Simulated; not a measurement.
**SnO2: freezing in a mode**

The task, for SnO2: freeze in mode 12 at growing amplitude.

Program: an electronic-structure code. Level of theory: DFT r2SCAN, scalar-relativistic, plane waves, PAW. These are calculated values, not measurements.

2 further runs of the same task are left out: 2 set aside as unsound or not needed. Runs told in other sessions of the task aren't counted.

## 1. Starting point

It takes space group P4_2/mnm (No. 136, tetragonal). The conventional cell has a = 4.760 Å, b = 4.760 Å, c = 3.201 Å, α = 90.00°, β = 90.00°, γ = 90.00°. Sn (site symmetry mmm) is surrounded by 6 O at 2.06 to 2.07 Å. O (site symmetry m2m) is surrounded by 3 Sn at 2.06 to 2.07 Å.

As a file:

```
Sn O
1.0
     4.75982    0.00000    0.00000
     0.00000    4.76006    0.00000
     0.00000    0.00000    3.20071
Sn O
2 4
Cartesian
  2.3799 2.3800 1.6004
  0.0000 0.0000 0.0000
  1.4558 1.4564 0.0000
  3.8358 0.9237 1.6004
  0.9241 3.8364 1.6004
  3.3040 3.3037 0.0000
```

It goes back to an entry of the Materials Project, which need not be the stable form.

This cell was relaxed beforehand with the same method: volume 12.09 Å³/atom, gap on the mesh 1.77 eV.

## 2. The reference cell

Reference values: F = -14352.4280 eV; pressure 0.00 GPa; largest force 0.000 eV/Å; gap on the mesh 1.77 eV. It was computed beforehand with the settings of the runs below.

## 3. Next: freezing in a mode

Mode 12 of the phonon run on this cell, counted from the lowest, is frozen in: each atom moves by x times its row below, so x is the largest displacement.

```
atom     ux     uy      uz
 Sn1  0.000  0.000   0.000
 Sn2  0.000  0.000   0.000
  O3  0.000  0.000   1.000
  O4  0.000  0.000   0.000
  O5  0.000  0.000   0.000
  O6  0.000  0.000  -1.000
```

## 4. Point x = -0.300 Å

The input, input.yaml:

```yaml
crystal:
  lattice:
    - [4.7598181121, 0.0, 0.0]
    - [0.0, 4.7600576133, 0.0]
    - [0.0, 0.0, 3.2007107582]
  atoms:
    - { symbol: Sn, position: [0.5, 0.5, 0.5] }
    - { symbol: Sn, position: [0.0, 0.0, 0.0] }
    - { symbol: O, position: [0.3058623571, 0.3059582263, -0.0937291816] }
    - { symbol: O, position: [0.8058623571, 0.1940417737, 0.5] }
    - { symbol: O, position: [0.1941376429, 0.8059582263, 0.5] }
    - { symbol: O, position: [0.6941376429, 0.6940417737, 0.0937291816] }
basis:
  ecutwfc: 500
kpoints:
  mp_grid: { grid: [6, 6, 8] }
hamiltonian:
  xc: r2scan
scf:
  occupations: { method: gaussian, width: 0.05 }
output:
  forces: true
  stress: true
  eigenvalues: true
```

Launch:

```sh
> dft run input.yaml --threads 2 --pin off --max-ram 5120MiB --backend cpu --events-out ev --progress --plain --runs-dir out
```

Output, shortened:

```text
Warning: RAYON_NUM_THREADS=2 ignored (pool sized by the plan → 2); use --threads N
[...]
Pseudopotentials: kind: paw
Pseudopotential: Sn, paw, valence charge 14, recommended cutoff 500 eV (meta_gga), Sn.paw
Pseudopotential: O, paw, valence charge 6, recommended cutoff 500 eV (meta_gga), O.paw
Functional definition: r2SCAN
[...]
Crystal: 6 atoms, lattice volume = 72.519 Å³
Basis set: ecut = 500 eV, 1867 PW (Γ), exchange–correlation on 144×144×96 points (64 copies of the dense FFT grid, shifted against one another)
Bands: 32, of which v1, the nominal top of the filled ones, is band 26 counted from 1 (25 counted from 0)
Symmetry: 2 space group operations
Space group: P-1 (ITA 2), of the structure as read, at distance tolerance 4.2e-5 Å
k-points: 148 of 288
[...]
SCF iter   1: F=—  HF=-14351.119591 eV  |F-HF|=—  |Δ(HF+E_count)|=         —  Δρ=1.06e-2  dr2=6.24e-2  dr2_τ=3.03e-1  ethr=1.77e-3  ⟨swp⟩=6.2  Hψ=21330  notcnv=0  defer=16
[...]
SCF iter   8: F=-14351.226334 eV  HF=-14351.226334 eV  |F-HF|=3.46e-9  |Δ(HF+E_count)|=   3.98e-8  Δρ=4.42e-6  dr2=1.45e-8  dr2_τ=9.27e-10  ethr=1.92e-10  ⟨swp⟩=9.3  Hψ=19334  notcnv=0
[...]
SCF converged after 8 iterations
Free energy (F): -14351.226334 eV
[...]
E sigma→0 (E₀):  -14351.226334 eV
Fermi energy:    9.858525 eV
[...]
--- Forces (eV/Å), atoms counted from 1 ---
  atom   1  Sn     0.00000000     0.00000000     0.00000000
  atom   2  Sn     0.00000000     0.00000000     0.00000000
  atom   3  O     -1.45829276    -1.45785900     4.17887203
  atom   4  O      0.16757187    -0.16736950     0.00002574
  atom   5  O     -0.16757187     0.16736950    -0.00002574
  atom   6  O      1.45829276     1.45785900    -4.17887203
[...]
--- Stress (GPa, compression-positive) ---
        7.901644       4.372860      -8.678967
        4.372860       7.897875      -8.670675
       -8.678970      -8.670677       7.464999
  P = ⅓ Tr σ = 7.7548 GPa (77.548 kbar)
--- Band table (eV; the first three rows and the last of 148) ---
[...]
```

It took 24 s on 2 threads of Intel Xeon Platinum 8259CL at 2.50GHz (Skylake/Cascade Lake), shared host; peak memory 0.77 GiB.

## 5. At x = 0.225 Å

Edit input.yaml of step 4 so:

```diff
@@ -8,6 +8,6 @@
     - { symbol: Sn, position: [0.0, 0.0, 0.0] }
-    - { symbol: O, position: [0.3058623571, 0.3059582263, -0.0937291816] }
+    - { symbol: O, position: [0.3058623571, 0.3059582263, 0.0702968862] }
     - { symbol: O, position: [0.8058623571, 0.1940417737, 0.5] }
     - { symbol: O, position: [0.1941376429, 0.8059582263, 0.5] }
-    - { symbol: O, position: [0.6941376429, 0.6940417737, 0.0937291816] }
+    - { symbol: O, position: [0.6941376429, 0.6940417737, -0.0702968862] }
 basis:
```

Launch:

```sh
> dft run input.yaml --threads 2 --pin off --max-ram 5120MiB --backend cpu --events-out ev --progress --plain --runs-dir out
```

Output, shortened:

```text
[...]
SCF converged after 8 iterations
Free energy (F): -14351.764970 eV
[...]
E sigma→0 (E₀):  -14351.764970 eV
Fermi energy:    9.820388 eV
[...]
--- Forces (eV/Å), atoms counted from 1 ---
  atom   1  Sn     0.00000000     0.00000000     0.00000000
  atom   2  Sn     0.00000000     0.00000000     0.00000000
  atom   3  O     -0.79178393    -0.79169333    -3.02127402
  atom   4  O      0.09506418    -0.09480731    -0.00001349
  atom   5  O     -0.09506418     0.09480731     0.00001349
  atom   6  O      0.79178393     0.79169333     3.02127402
[...]
--- Stress (GPa, compression-positive) ---
        4.322192       2.327963       5.875560
        2.327963       4.320078       5.869472
        5.875559       5.869472       4.272532
  P = ⅓ Tr σ = 4.3049 GPa (43.049 kbar)
--- Band table (eV; the first three rows and the last of 148) ---
[...]
```

It took 24 s on 2 threads of Intel Xeon Platinum 8259CL at 2.50GHz (Skylake/Cascade Lake), shared host; peak memory 0.77 GiB.

## 6. x = -0.150 Å

Edit input.yaml of step 5 so:

```diff
@@ -8,6 +8,6 @@
     - { symbol: Sn, position: [0.0, 0.0, 0.0] }
-    - { symbol: O, position: [0.3058623571, 0.3059582263, 0.0702968862] }
+    - { symbol: O, position: [0.3058623571, 0.3059582263, -0.0468645908] }
     - { symbol: O, position: [0.8058623571, 0.1940417737, 0.5] }
     - { symbol: O, position: [0.1941376429, 0.8059582263, 0.5] }
-    - { symbol: O, position: [0.6941376429, 0.6940417737, -0.0702968862] }
+    - { symbol: O, position: [0.6941376429, 0.6940417737, 0.0468645908] }
 basis:
```

Launch:

```sh
> dft run input.yaml --threads 2 --pin off --max-ram 5120MiB --backend cpu --events-out ev --progress --plain --runs-dir out
```

Output, shortened:

```text
[...]
SCF converged after 7 iterations
Free energy (F): -14352.137481 eV
[...]
E sigma→0 (E₀):  -14352.137481 eV
Fermi energy:    9.790738 eV
[...]
--- Forces (eV/Å), atoms counted from 1 ---
  atom   1  Sn     0.00000000     0.00000000     0.00000000
  atom   2  Sn     0.00000000     0.00000000     0.00000000
  atom   3  O     -0.34271478    -0.34286063     1.95905367
  atom   4  O      0.04256532    -0.04226868     0.00000619
  atom   5  O     -0.04256532     0.04226868    -0.00000619
  atom   6  O      0.34271478     0.34286063    -1.95905367
[...]
--- Stress (GPa, compression-positive) ---
        1.883066       0.992380      -3.609349
        0.992380       1.882038      -3.605352
       -3.609351      -3.605354       1.926216
  P = ⅓ Tr σ = 1.8971 GPa (18.971 kbar)
--- Band table (eV; the first three rows and the last of 148) ---
[...]
```

It took 21 s on 2 threads of Intel Xeon Platinum 8259CL at 2.50GHz (Skylake/Cascade Lake), shared host; peak memory 0.76 GiB.

## 7. x = 0.075 Å

Edit input.yaml of step 6 so:

```diff
@@ -8,6 +8,6 @@
     - { symbol: Sn, position: [0.0, 0.0, 0.0] }
-    - { symbol: O, position: [0.3058623571, 0.3059582263, -0.0468645908] }
+    - { symbol: O, position: [0.3058623571, 0.3059582263, 0.0234322954] }
     - { symbol: O, position: [0.8058623571, 0.1940417737, 0.5] }
     - { symbol: O, position: [0.1941376429, 0.8059582263, 0.5] }
-    - { symbol: O, position: [0.6941376429, 0.6940417737, 0.0468645908] }
+    - { symbol: O, position: [0.6941376429, 0.6940417737, -0.0234322954] }
 basis:
```

Launch:

```sh
> dft run input.yaml --threads 2 --pin off --max-ram 5120MiB --backend cpu --events-out ev --progress --plain --runs-dir out
```

Output, shortened:

```text
Warning: RAYON_NUM_THREADS=2 ignored (pool sized by the plan → 2); use --threads N
[...]
Pseudopotentials: kind: paw
Pseudopotential: Sn, paw, valence charge 14, recommended cutoff 500 eV (meta_gga), Sn.paw
Pseudopotential: O, paw, valence charge 6, recommended cutoff 500 eV (meta_gga), O.paw
Functional definition: r2SCAN
[...]
Crystal: 6 atoms, lattice volume = 72.519 Å³
Basis set: ecut = 500 eV, 1867 PW (Γ), exchange–correlation on 144×144×96 points (64 copies of the dense FFT grid, shifted against one another)
Bands: 32, of which v1, the nominal top of the filled ones, is band 26 counted from 1 (25 counted from 0)
Symmetry: 2 space group operations
Space group: P-1 (ITA 2), of the structure as read, at distance tolerance 4.2e-5 Å
k-points: 148 of 288
[...]
SCF iter   1: F=—  HF=-14352.252386 eV  |F-HF|=—  |Δ(HF+E_count)|=         —  Δρ=1.03e-2  dr2=5.63e-2  dr2_τ=2.71e-1  ethr=1.77e-3  ⟨swp⟩=6.0  Hψ=20796  notcnv=0  defer=22
[...]
SCF iter   8: F=-14352.355977 eV  HF=-14352.355977 eV  |F-HF|=1.75e-9  |Δ(HF+E_count)|=   5.65e-8  Δρ=3.84e-6  dr2=8.64e-9  dr2_τ=9.46e-10  ethr=1.92e-10  ⟨swp⟩=9.0  Hψ=20038  notcnv=0
[...]
SCF converged after 8 iterations
Free energy (F): -14352.355977 eV
[...]
E sigma→0 (E₀):  -14352.355977 eV
Fermi energy:    9.771868 eV
[...]
--- Forces (eV/Å), atoms counted from 1 ---
  atom   1  Sn     0.00000000     0.00000000     0.00000000
  atom   2  Sn     0.00000000     0.00000000     0.00000000
  atom   3  O     -0.08423108    -0.08451478    -0.96261539
  atom   4  O      0.01072634    -0.01040554    -0.00000222
  atom   5  O     -0.01072634     0.01040554     0.00000222
  atom   6  O      0.08423108     0.08451478     0.96261539
[...]
--- Stress (GPa, compression-positive) ---
        0.467113       0.241598       1.710999
        0.241598       0.466697       1.709019
        1.710997       1.709017       0.491269
  P = ⅓ Tr σ = 0.4750 GPa (4.750 kbar)
--- Band table (eV; the first three rows and the last of 148) ---
[...]
```

Wall time 25 s (2 threads of Intel Xeon Platinum 8259CL at 2.50GHz (Skylake/Cascade Lake), shared host); peak memory 0.76 GiB.

## 8. Point x = 0.263 Å

Edit input.yaml of step 7 so:

```diff
@@ -8,6 +8,6 @@
     - { symbol: Sn, position: [0.0, 0.0, 0.0] }
-    - { symbol: O, position: [0.3058623571, 0.3059582263, 0.0234322954] }
+    - { symbol: O, position: [0.3058623571, 0.3059582263, 0.0820130339] }
     - { symbol: O, position: [0.8058623571, 0.1940417737, 0.5] }
     - { symbol: O, position: [0.1941376429, 0.8059582263, 0.5] }
-    - { symbol: O, position: [0.6941376429, 0.6940417737, -0.0234322954] }
+    - { symbol: O, position: [0.6941376429, 0.6940417737, -0.0820130339] }
 basis:
```

Launch:

```sh
> dft run input.yaml --threads 2 --pin off --max-ram 5120MiB --backend cpu --events-out ev --progress --plain --runs-dir out
```

Output, shortened:

```text
Warning: RAYON_NUM_THREADS=2 ignored (pool sized by the plan → 2); use --threads N
[...]
Pseudopotentials: kind: paw
Pseudopotential: Sn, paw, valence charge 14, recommended cutoff 500 eV (meta_gga), Sn.paw
Pseudopotential: O, paw, valence charge 6, recommended cutoff 500 eV (meta_gga), O.paw
Functional definition: r2SCAN
[...]
Crystal: 6 atoms, lattice volume = 72.519 Å³
Basis set: ecut = 500 eV, 1867 PW (Γ), exchange–correlation on 144×144×96 points (64 copies of the dense FFT grid, shifted against one another)
Bands: 32, of which v1, the nominal top of the filled ones, is band 26 counted from 1 (25 counted from 0)
Symmetry: 2 space group operations
Space group: P-1 (ITA 2), of the structure as read, at distance tolerance 4.2e-5 Å
k-points: 148 of 288
[...]
SCF iter   1: F=—  HF=-14351.411317 eV  |F-HF|=—  |Δ(HF+E_count)|=         —  Δρ=1.05e-2  dr2=6.10e-2  dr2_τ=2.95e-1  ethr=1.77e-3  ⟨swp⟩=6.1  Hψ=21295  notcnv=0  defer=12
[...]
SCF iter   8: F=-14351.517346 eV  HF=-14351.517346 eV  |F-HF|=2.63e-9  |Δ(HF+E_count)|=   4.13e-8  Δρ=4.32e-6  dr2=1.36e-8  dr2_τ=9.31e-10  ethr=1.92e-10  ⟨swp⟩=9.2  Hψ=19443  notcnv=0
[...]
SCF converged after 8 iterations
Free energy (F): -14351.517346 eV
[...]
E sigma→0 (E₀):  -14351.517346 eV
Fermi energy:    9.838539 eV
[...]
--- Forces (eV/Å), atoms counted from 1 ---
  atom   1  Sn     0.00000000     0.00000000     0.00000000
  atom   2  Sn     0.00000000     0.00000000     0.00000000
  atom   3  O     -1.09579278    -1.09554461    -3.58636713
  atom   4  O      0.12886509    -0.12863370    -0.00001893
  atom   5  O     -0.12886509     0.12863370     0.00001893
  atom   6  O      1.09579278     1.09554461     3.58636713
[...]
--- Stress (GPa, compression-positive) ---
        5.960272       3.252149       7.199976
        3.252149       5.957409       7.192803
        7.199976       7.192803       5.768037
  P = ⅓ Tr σ = 5.8952 GPa (58.952 kbar)
--- Band table (eV; the first three rows and the last of 148) ---
[...]
```

Run time: 25 s. Hardware: 2 threads of Intel Xeon Platinum 8259CL at 2.50GHz (Skylake/Cascade Lake), shared host; peak memory 0.77 GiB.

## 9. The scan collected

The scan, with free energies counted from the undisturbed cell:

```
 x (Å)  ΔE (meV/cell)  force along the mode (eV/Å)  pressure (GPa)  gap on the mesh (eV)
-0.300         1201.6                        8.358             7.8                  1.76
-0.150          290.5                        3.918             1.9                  1.77
 0.000            0.0                        0.000             0.0                  1.77
 0.075           72.0                       -1.925             0.5                  1.77
 0.225          663.0                       -6.043             4.3                  1.77
 0.263          910.6                       -7.173             5.9                  1.77
```

Not run, since symmetry makes them alike: 0.300 repeats -0.300, -0.225 repeats 0.225, 0.150 repeats -0.150, -0.075 repeats 0.075. Energy, pressure and gap are the same there.

## 10. Summary of results

```
                                          quantity     value
                   harmonic wavenumber of the mode  466 cm⁻¹
the same from the force at an amplitude of 0.075 Å  467 cm⁻¹
```

What this shows: The force at the smallest amplitude gives 467 cm⁻¹ against 466 cm⁻¹ from the phonon run, so the curve is close to a parabola there. No sampled point lies below the undisturbed cell. The gap on the mesh stays between 1.76 and 1.77 eV.

Spin-orbit coupling is left out, though the cell holds Sn; it can move the gap.
